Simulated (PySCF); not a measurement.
# C7H4FNO: NMR shifts and electronic excitations in gas and solvents

Aim: compute the NMR shifts and electronic excitations of C7H4FNO (`O=C=Nc1ccc(F)cc1`), and see what a dielectric continuum does where one was used.

Programs: PySCF 2.14.0, with density-fitted response routines of our own. Each step states its level of theory. These are calculated values for one molecule, in the gas phase or a continuum, unless marked as measured. Atoms are numbered from 0 throughout.

**The experiment to reproduce.**

G. Saielli, R. Bini, A. Bagno, Computational 19F NMR. 2. Organic compounds, RSC Adv. 2014, ESI (exp. from Berger-Braun-Kalinowski 1994 and Everett 1995) reports: 19F shift of F7 against CFCl3 (phase not stated) -116.4 ppm.

How close the calculation comes is told below.

## (1) The starting structure

14 atoms, charge 0, multiplicity 1; geometry from: GFN2-xTB. The atoms were then displaced at random by about 0.01 Å, so the start is not that level's minimum.

Bonds of the start (Å): O0–C1 1.18, C1–N2 1.20, N2–C3 1.32, C3–C4 1.42, C4–C5 1.38, C5–C6 1.37, C6–F7 1.34, C6–C8 1.39, C8–C9 1.38, C9–C3 1.41, C4–H10 1.07, C5–H11 1.07, C8–H12 1.09, C9–H13 1.07.

## (2) Relaxing the molecule at PBE0-D3(BJ)/def2-SVP

Job settings and geometry (Å):

```
{"job": {"xc": "PBE0", "basis": "def2-SVP", "d3": "d3bj", "grid": 1, "shake": 0.01, "kind": "geom"}, "charge": 0, "multiplicity": 1}
O      4.336530     0.178620     0.043000
C      3.180020    -0.040770    -0.011820
N      2.064520    -0.484430    -0.113790
C      0.770920    -0.223950    -0.053160
C     -0.142410    -1.282930    -0.318280
C     -1.507530    -1.059030    -0.265280
C     -1.964060     0.199540     0.041810
F     -3.288780     0.417770     0.082840
C     -1.119510     1.263130     0.321470
C      0.243160     1.040000     0.265870
H      0.247570    -2.254040    -0.534040
H     -2.195130    -1.861180    -0.454330
H     -1.550530     2.239780     0.526630
H      0.918090     1.852400     0.461330
```

Command:

```
OMP_NUM_THREADS=1 python probes_run.py task.json out
```

The driver reads the jobs from task.json and runs them one after another.

What it wrote:

```text
step   0  E = -498.06480285  max force = 0.069166
step   1  E = -498.07034617  max force = 0.012184
step   2  E = -498.07075555  max force = 0.006781
step   3  E = -498.07095855  max force = 0.005887
step   4  E = -498.07103784  max force = 0.001765
step   5  E = -498.07103625  max force = 0.003460
step   6  E = -498.07109292  max force = 0.001477
step   7  E = -498.07111499  max force = 0.001078
step   8  E = -498.07113473  max force = 0.000898
step   9  E = -498.07114047  max force = 0.000915
step  10  E = -498.07113953  max force = 0.000966
step  11  E = -498.07114363  max force = 0.001031
step  12  E = -498.07114819  max force = 0.000822
step  13  E = -498.07115285  max force = 0.000599
step  14  E = -498.07115628  max force = 0.000413
optimisation converged
```

Run time: 2.8 min. Hardware: 1 thread of Arm Neoverse V1, shared host; peak memory 0.7 GiB.

Relaxation path:

| step | energy from step 0 (eV) | largest force component (eV/Å) |
| --- | --- | --- |
| 0 | 0.0000 | 3.5567 |
| 1 | -0.1508 | 0.6265 |
| 2 | -0.1620 | 0.3487 |
| 3 | -0.1675 | 0.3027 |
| 4 | -0.1697 | 0.0908 |
| 5 | -0.1696 | 0.1779 |
| 6 | -0.1712 | 0.0760 |
| 7 | -0.1718 | 0.0554 |
| 8 | -0.1723 | 0.0462 |
| 9 | -0.1725 | 0.0471 |
| 10 | -0.1724 | 0.0497 |
| 11 | -0.1725 | 0.0530 |
| 12 | -0.1727 | 0.0423 |
| 13 | -0.1728 | 0.0308 |
| 14 | -0.1729 | 0.0212 |

Distances of close pairs at the start and the end, largest changes first:

| bond | before (Å) | after (Å) | change (Å) |
| --- | --- | --- | --- |
| N2–C3 | 1.321 | 1.382 | +0.061 |
| C3–C4 | 1.423 | 1.400 | -0.023 |
| C4–H10 | 1.068 | 1.091 | +0.022 |
| C5–H11 | 1.073 | 1.091 | +0.018 |
| C9–H13 | 1.074 | 1.092 | +0.018 |
| C5–C6 | 1.374 | 1.390 | +0.016 |
| C6–F7 | 1.343 | 1.331 | -0.013 |
| O0–C1 | 1.178 | 1.169 | -0.010 |

The end geometry stands in the next job.

| at the end point | value |
| --- | --- |
| point group (found at 0.08 Å tolerance) | Cs |
| rotational constants (GHz, main isotopes) | 5.249, 0.635, 0.566 |
| dipole moment (D) | 1.11 |

## (3) NMR shieldings: PBE0/pcSseg-1 in chloroform

Job settings and geometry (Å):

```
{"job": {"kind": "nmr", "xc": "PBE0", "basis": "pcSseg-1", "solvent": "chloroform", "pop": true}, "charge": 0, "multiplicity": 1}
O      4.316264     0.439962    -0.209424
C      3.207570     0.070337    -0.219577
N      2.108808    -0.409737    -0.257673
C      0.749438    -0.211854    -0.109250
C     -0.119112    -1.291606    -0.308638
C     -1.491880    -1.124822    -0.164661
C     -1.990869     0.125624     0.179575
F     -3.304142     0.287010     0.320576
C     -1.147138     1.212166     0.380381
C      0.224775     1.042031     0.235616
H      0.298604    -2.262930    -0.577439
H     -2.184116    -1.954786    -0.315902
H     -1.573933     2.180238     0.648250
H      0.900290     1.885823     0.390634
```

Method: GIAO PBE0/pcSseg-1 NMR shielding, non-relativistic, IEF-PCM chloroform.

What it wrote:

```text
coarse grid: 13320 points
cycle   1  E = -498.1859451453  dE =  2.053e+00  |g| = 7.813e-01  |ddm| = 3.865e+00
cycle   2  E = -497.9357287023  dE =  2.502e-01  |g| = 1.416e+00  |ddm| = 1.338e+00
cycle   3  E = -498.2856128512  dE = -3.499e-01  |g| = 2.611e-01  |ddm| = 9.087e-01
cycle   4  E = -498.2984220158  dE = -1.281e-02  |g| = 7.702e-02  |ddm| = 2.052e-01
cycle   5  E = -498.2994698387  dE = -1.048e-03  |g| = 2.794e-02  |ddm| = 6.222e-02
cycle   6  E = -498.2996378704  dE = -1.680e-04  |g| = 6.292e-03  |ddm| = 2.439e-02
cycle   7  E = -498.2996470316  dE = -9.161e-06  |g| = 1.622e-03  |ddm| = 6.689e-03
final grid: 133752 points
cycle   8  E = -498.3742977500  dE = -1.612e-05  |g| = 1.222e-02  |ddm| = 4.150e-02
cycle   9  E = -498.3742123932  dE =  8.536e-05  |g| = 2.463e-02  |ddm| = 2.194e-02
cycle  10  E = -498.3743255872  dE = -1.132e-04  |g| = 2.464e-03  |ddm| = 1.493e-02
cycle  11  E = -498.3743269400  dE = -1.353e-06  |g| = 4.994e-04  |ddm| = 2.101e-03
cycle  12  E = -498.3743269872  dE = -4.714e-08  |g| = 1.435e-04  |ddm| = 4.719e-04
cycle  13  E = -498.3743269918  dE = -4.641e-09  |g| = 4.464e-05  |ddm| = 1.463e-04
cycle  14  E = -498.3743269922  dE = -4.168e-10  |g| = 1.324e-05  |ddm| = 4.568e-05
converged SCF energy = -498.3743269922

GIAO shielding tensors (ppm)
atom      isotropic    diamagn.    paramagn.     s11        s22        s33       span
  0 O      175.399     400.535    -225.136     75.904    135.049    315.243    239.339
  1 C       57.260     261.822    -204.561    -49.275    -29.794    250.850    300.126
  2 N      201.424     332.736    -131.312    119.519    150.845    333.907    214.388
  3 C       51.474     255.009    -203.534    -51.586     67.480    138.528    190.114
  4 C       52.656     250.895    -198.239    -39.823     34.568    163.224    203.048
  5 C       62.604     255.593    -192.989    -22.925     44.049    166.688    189.613
  6 C       17.032     254.349    -237.317    -69.799     32.939     87.957    157.755
  7 F      295.656     476.787    -181.131    220.955    291.100    374.912    153.958
  8 C       62.007     255.965    -193.957    -23.442     43.735    165.729    189.171
  9 C       48.765     253.132    -204.368    -45.341     33.903    157.731    203.072
 10 H       23.922      29.325      -5.403     20.047     23.908     27.810      7.764
 11 H       23.941      28.385      -4.444     20.394     24.842     26.588      6.194
 12 H       23.915      28.984      -5.070     20.398     24.712     26.634      6.236
 13 H       23.798      31.501      -7.703     19.933     23.425     28.035      8.102
```

Wall time 24 s (1 thread of Arm Neoverse V1, shared host); peak memory 1.1 GiB.

The references, computed at this level on geometries of the same kind, shield at (ppm): 1H TMS 31.25, 13C TMS 185.2, 19F CFCl3 179.6, 15N NH3 267.8, 17O H2O 341.0. Their shielding less the atom's gives the shift. The references are single molecules in the same continuum, so shifts against H2O, NH3, PH3, H3PO4 or CFCl3 are not on the usual liquid scales and can be off by tens of ppm. Atoms listed in one row are averaged.

| atoms | environment | σ (ppm) | δ (ppm) | measured |
| --- | --- | --- | --- | --- |
| C6 | aromatic carbon bearing fluorine | 17.0 | 168.1 | – |
| C4, C9 | aromatic CH | 50.7 | 134.5 | – |
| C3 | aromatic carbon bearing nitrogen | 51.5 | 133.7 | – |
| C1 | central carbon of a heterocumulene | 57.3 | 127.9 | – |
| C5, C8 | aromatic CH | 62.3 | 122.9 | – |
| H10, H13 | hydrogen on an aromatic CH | 23.86 | 7.39 | – |
| H11, H12 | hydrogen on an aromatic CH | 23.93 | 7.32 | – |
| O0 | carbonyl oxygen | 175.4 | 165.6 | – |
| N2 | heterocumulene nitrogen | 201.4 | 66.4 | – |
| F7 | aryl fluorine | 295.7 | -116.0 | -116.4 |

Measured values: G. Saielli, R. Bini, A. Bagno, Computational 19F NMR. 2. Organic compounds, RSC Adv. 2014, ESI (exp. from Berger-Braun-Kalinowski 1994 and Everett 1995), against CFCl3.

The run also stored atomic charges by several schemes (e):

| atoms | Mulliken | IAO | Hirshfeld | ESP fit |
| --- | --- | --- | --- | --- |
| O0 | -0.36 | -0.38 | -0.21 | -0.44 |
| C1 | 0.63 | 0.53 | 0.25 | 0.73 |
| N2 | -0.59 | -0.29 | -0.13 | -0.56 |
| C3 | 0.13 | 0.09 | 0.05 | 0.39 |
| C4, C9 | -0.04 | -0.16 | -0.05 | -0.26 |
| C5, C8 | -0.15 | -0.19 | -0.06 | -0.29 |
| C6 | 0.33 | 0.29 | 0.08 | 0.34 |
| F7 | -0.28 | -0.27 | -0.08 | -0.20 |

Mayer bond orders: O0–C1 2.02, C1–N2 1.97, N2–C3 0.95, C3–C4 1.39, C4–C5 1.43, C5–C6 1.42, C6–F7 0.89, C6–C8 1.41, C8–C9 1.43, C9–C3 1.38.

Ring of atoms C3, C4, C5, C6, C8, C9: NICS(0) -10.5, NICS(1) -11.0, NICS(1)zz -26.2 ppm (means of both faces).

## (4) Nuclear shieldings: PBE0/pcSseg-1 in tetrahydrofuran

The job, as its differences from that of step 3:

```diff
@@ -1,2 +1,2 @@
-{"job": {"kind": "nmr", "xc": "PBE0", "basis": "pcSseg-1", "solvent": "chloroform", "pop": true}, "charge": 0, "multiplicity": 1}
+{"job": {"kind": "nmr", "xc": "PBE0", "basis": "pcSseg-1", "solvent": "tetrahydrofuran", "pop": false}, "charge": 0, "multiplicity": 1}
 O      4.316264     0.439962    -0.209424
```

With the program's defaults for keys left out, this is: GIAO PBE0/pcSseg-1 NMR shielding, non-relativistic, IEF-PCM tetrahydrofuran.

What it wrote:

```text
coarse grid: 13320 points
cycle   1  E = -498.1875275500  dE =  2.052e+00  |g| = 7.791e-01  |ddm| = 3.865e+00
cycle   2  E = -497.9461311444  dE =  2.414e-01  |g| = 1.398e+00  |ddm| = 1.324e+00
cycle   3  E = -498.2872960672  dE = -3.412e-01  |g| = 2.532e-01  |ddm| = 8.932e-01
cycle   4  E = -498.2992715244  dE = -1.198e-02  |g| = 7.516e-02  |ddm| = 1.982e-01
cycle   5  E = -498.3002672091  dE = -9.957e-04  |g| = 2.706e-02  |ddm| = 6.001e-02
cycle   6  E = -498.3004249366  dE = -1.577e-04  |g| = 6.105e-03  |ddm| = 2.340e-02
cycle   7  E = -498.3004335132  dE = -8.577e-06  |g| = 1.535e-03  |ddm| = 6.328e-03
final grid: 133752 points
cycle   8  E = -498.3750813953  dE = -1.670e-05  |g| = 1.209e-02  |ddm| = 4.155e-02
cycle   9  E = -498.3750004121  dE =  8.098e-05  |g| = 2.413e-02  |ddm| = 2.154e-02
cycle  10  E = -498.3751086763  dE = -1.083e-04  |g| = 2.400e-03  |ddm| = 1.457e-02
cycle  11  E = -498.3751099529  dE = -1.277e-06  |g| = 4.925e-04  |ddm| = 2.023e-03
cycle  12  E = -498.3751099983  dE = -4.542e-08  |g| = 1.393e-04  |ddm| = 4.591e-04
cycle  13  E = -498.3751100026  dE = -4.298e-09  |g| = 4.373e-05  |ddm| = 1.399e-04
cycle  14  E = -498.3751100030  dE = -4.039e-10  |g| = 1.296e-05  |ddm| = 4.422e-05
converged SCF energy = -498.3751100030

GIAO shielding tensors (ppm)
atom      isotropic    diamagn.    paramagn.     s11        s22        s33       span
  0 O      176.350     400.628    -224.278     77.095    136.214    315.741    238.646
  1 C       57.188     261.758    -204.569    -49.315    -29.754    250.634    299.949
  2 N      201.351     332.796    -131.445    119.331    150.686    334.034    214.703
  3 C       51.482     255.079    -203.597    -51.698     67.689    138.454    190.151
  4 C       52.614     250.859    -198.244    -39.806     34.299    163.350    203.156
  5 C       62.598     255.539    -192.942    -22.831     43.804    166.821    189.652
  6 C       17.025     254.461    -237.436    -69.926     33.197     87.805    157.731
  7 F      296.246     476.858    -180.612    221.867    291.684    375.188    153.321
  8 C       61.938     255.942    -194.004    -23.451     43.420    165.847    189.298
  9 C       48.554     253.048    -204.494    -45.480     33.185    157.956    203.436
 10 H       23.895      29.294      -5.398     20.009     23.894     27.783      7.774
 11 H       23.911      28.354      -4.442     20.349     24.832     26.553      6.204
 12 H       23.881      28.958      -5.077     20.353     24.694     26.597      6.243
 13 H       23.750      31.448      -7.698     19.866     23.399     27.985      8.119
```

Wall time 22 s (1 thread of Arm Neoverse V1, shared host); peak memory 1.2 GiB.

This run: δ C6 168.3, C4 134.7, C3 133.8, C1 128.1, H10 7.42, H11 7.35 ppm (means over like atoms).

## (5) Shielding tensors: WP04/pcSseg-1 in chloroform

The job, as its differences from that of step 4:

```diff
@@ -1,2 +1,2 @@
-{"job": {"kind": "nmr", "xc": "PBE0", "basis": "pcSseg-1", "solvent": "tetrahydrofuran", "pop": false}, "charge": 0, "multiplicity": 1}
+{"job": {"kind": "nmr", "xc": "WP04", "basis": "pcSseg-1", "solvent": "chloroform", "pop": false}, "charge": 0, "multiplicity": 1}
 O      4.316264     0.439962    -0.209424
```

With the program's defaults for keys left out, this is: GIAO WP04/pcSseg-1 NMR shielding, non-relativistic, IEF-PCM chloroform.

What it wrote:

```text
coarse grid: 13320 points
cycle   1  E = -509.2782607945  dE =  1.904e+00  |g| = 1.199e+00  |ddm| = 3.966e+00
cycle   2  E = -508.5615110999  dE =  7.167e-01  |g| = 2.281e+00  |ddm| = 2.139e+00
cycle   3  E = -509.4518272092  dE = -8.903e-01  |g| = 5.804e-01  |ddm| = 1.591e+00
cycle   4  E = -509.5166695869  dE = -6.484e-02  |g| = 1.866e-01  |ddm| = 4.464e-01
cycle   5  E = -509.5227175650  dE = -6.048e-03  |g| = 7.210e-02  |ddm| = 1.508e-01
cycle   6  E = -509.5237991757  dE = -1.082e-03  |g| = 2.050e-02  |ddm| = 6.243e-02
cycle   7  E = -509.5238998648  dE = -1.007e-04  |g| = 4.788e-03  |ddm| = 2.082e-02
cycle   8  E = -509.5239043611  dE = -4.496e-06  |g| = 1.970e-03  |ddm| = 4.717e-03
final grid: 133752 points
cycle   9  E = -509.6334650091  dE = -3.687e-05  |g| = 1.234e-02  |ddm| = 5.158e-02
cycle  10  E = -509.6333417004  dE =  1.233e-04  |g| = 2.773e-02  |ddm| = 2.585e-02
cycle  11  E = -509.6334929178  dE = -1.512e-04  |g| = 4.440e-03  |ddm| = 1.847e-02
cycle  12  E = -509.6334970506  dE = -4.133e-06  |g| = 6.559e-04  |ddm| = 3.187e-03
cycle  13  E = -509.6334971200  dE = -6.937e-08  |g| = 2.019e-04  |ddm| = 6.110e-04
cycle  14  E = -509.6334971282  dE = -8.157e-09  |g| = 8.241e-05  |ddm| = 1.930e-04
cycle  15  E = -509.6334971295  dE = -1.340e-09  |g| = 2.416e-05  |ddm| = 6.586e-05
cycle  16  E = -509.6334971296  dE = -9.084e-11  |g| = 7.132e-06  |ddm| = 2.171e-05
converged SCF energy = -509.6334971296

GIAO shielding tensors (ppm)
atom      isotropic    diamagn.    paramagn.     s11        s22        s33       span
  0 O      169.292     402.336    -233.044     65.790    124.443    317.644    251.854
  1 C       48.210     263.337    -215.127    -60.612    -40.818    246.062    306.674
  2 N      189.661     333.357    -143.696    101.961    137.389    329.633    227.672
  3 C       38.217     256.137    -217.919    -63.026     54.516    123.161    186.187
  4 C       40.664     252.500    -211.837    -52.140     22.632    151.499    203.640
  5 C       50.108     256.421    -206.313    -35.535     31.197    154.662    190.197
  6 C        3.434     256.424    -252.990    -81.415     18.594     73.122    154.536
  7 F      298.239     480.835    -182.595    224.294    301.854    368.570    144.276
  8 C       49.526     256.918    -207.392    -36.114     30.867    153.826    189.940
  9 C       36.277     254.964    -218.686    -59.067     21.809    146.090    205.157
 10 H       24.496      30.008      -5.513     20.730     24.247     28.512      7.782
 11 H       24.491      28.636      -4.145     21.023     25.101     27.349      6.326
 12 H       24.467      29.376      -4.909     21.028     24.979     27.395      6.367
 13 H       24.368      32.370      -8.003     20.627     23.736     28.741      8.114
```

Run time: 23 s. Hardware: 1 thread of Arm Neoverse V1, shared host; peak memory 1.2 GiB.

Key values: δ C6 169.7, C3 134.9, C4 134.6, C1 124.9, H10 7.12, H11 7.07 ppm (means over like atoms).

## (6) Shielding tensors: wB97X-D/pcSseg-1 in chloroform

The job, as its differences from that of step 5:

```diff
@@ -1,2 +1,2 @@
-{"job": {"kind": "nmr", "xc": "WP04", "basis": "pcSseg-1", "solvent": "chloroform", "pop": false}, "charge": 0, "multiplicity": 1}
+{"job": {"kind": "nmr", "xc": "wB97X-D", "basis": "pcSseg-1", "solvent": "chloroform", "pop": false}, "charge": 0, "multiplicity": 1}
 O      4.316264     0.439962    -0.209424
```

Level: GIAO wB97X-D/pcSseg-1 NMR shielding, non-relativistic, IEF-PCM chloroform.

What it wrote:

```text
coarse grid: 13320 points
cycle   1  E = -498.5321834749  dE =  2.378e+00  |g| = 8.465e-01  |ddm| = 3.821e+00
cycle   2  E = -498.4542841672  dE =  7.790e-02  |g| = 1.140e+00  |ddm| = 1.158e+00
cycle   3  E = -498.6683138515  dE = -2.140e-01  |g| = 1.488e-01  |ddm| = 6.476e-01
cycle   4  E = -498.6717489167  dE = -3.435e-03  |g| = 6.640e-02  |ddm| = 1.196e-01
cycle   5  E = -498.6725873576  dE = -8.384e-04  |g| = 1.337e-02  |ddm| = 5.093e-02
cycle   6  E = -498.6726261967  dE = -3.884e-05  |g| = 4.673e-03  |ddm| = 1.512e-02
cycle   7  E = -498.6726318092  dE = -5.613e-06  |g| = 6.907e-04  |ddm| = 4.893e-03
final grid: 133752 points
cycle   8  E = -498.7509111424  dE = -1.587e-04  |g| = 7.693e-03  |ddm| = 6.221e-02
cycle   9  E = -498.7509064487  dE =  4.694e-06  |g| = 9.589e-03  |ddm| = 1.368e-02
cycle  10  E = -498.7509222724  dE = -1.582e-05  |g| = 1.194e-03  |ddm| = 5.810e-03
cycle  11  E = -498.7509224738  dE = -2.014e-07  |g| = 7.667e-04  |ddm| = 1.173e-03
cycle  12  E = -498.7509225767  dE = -1.029e-07  |g| = 9.310e-05  |ddm| = 6.812e-04
cycle  13  E = -498.7509225791  dE = -2.409e-09  |g| = 3.521e-05  |ddm| = 1.105e-04
cycle  14  E = -498.7509225797  dE = -6.216e-10  |g| = 1.114e-05  |ddm| = 7.154e-05
converged SCF energy = -498.7509225797

GIAO shielding tensors (ppm)
atom      isotropic    diamagn.    paramagn.     s11        s22        s33       span
  0 O      181.037     401.078    -220.041     80.322    139.971    322.818    242.496
  1 C       55.819     261.799    -205.981    -51.926    -33.180    252.562    304.488
  2 N      205.746     332.792    -127.046    123.967    152.475    340.797    216.830
  3 C       49.754     255.376    -205.622    -57.491     67.360    139.392    196.883
  4 C       51.351     251.522    -200.170    -43.025     33.859    163.220    206.244
  5 C       61.556     256.246    -194.690    -25.418     43.353    166.732    192.149
  6 C       15.693     254.789    -239.096    -74.380     33.666     87.793    162.173
  7 F      304.006     476.880    -172.874    232.145    301.668    378.203    146.058
  8 C       61.143     256.605    -195.462    -25.784     43.206    166.006    191.791
  9 C       47.887     253.892    -206.005    -48.010     33.359    158.311    206.320
 10 H       23.992      29.372      -5.381     20.141     23.933     27.902      7.761
 11 H       24.029      28.387      -4.358     20.485     24.911     26.690      6.206
 12 H       24.007      29.018      -5.011     20.488     24.789     26.743      6.254
 13 H       23.875      31.618      -7.743     20.030     23.478     28.116      8.086
```

Wall time 31 s (1 thread of Arm Neoverse V1, shared host); peak memory 1.2 GiB.

This run: δ C6 169.6, C4 135.7, C3 135.5, C1 129.5, H10 7.43, H11 7.34 ppm (means over like atoms).

(Part 1 of 2 ends here.)
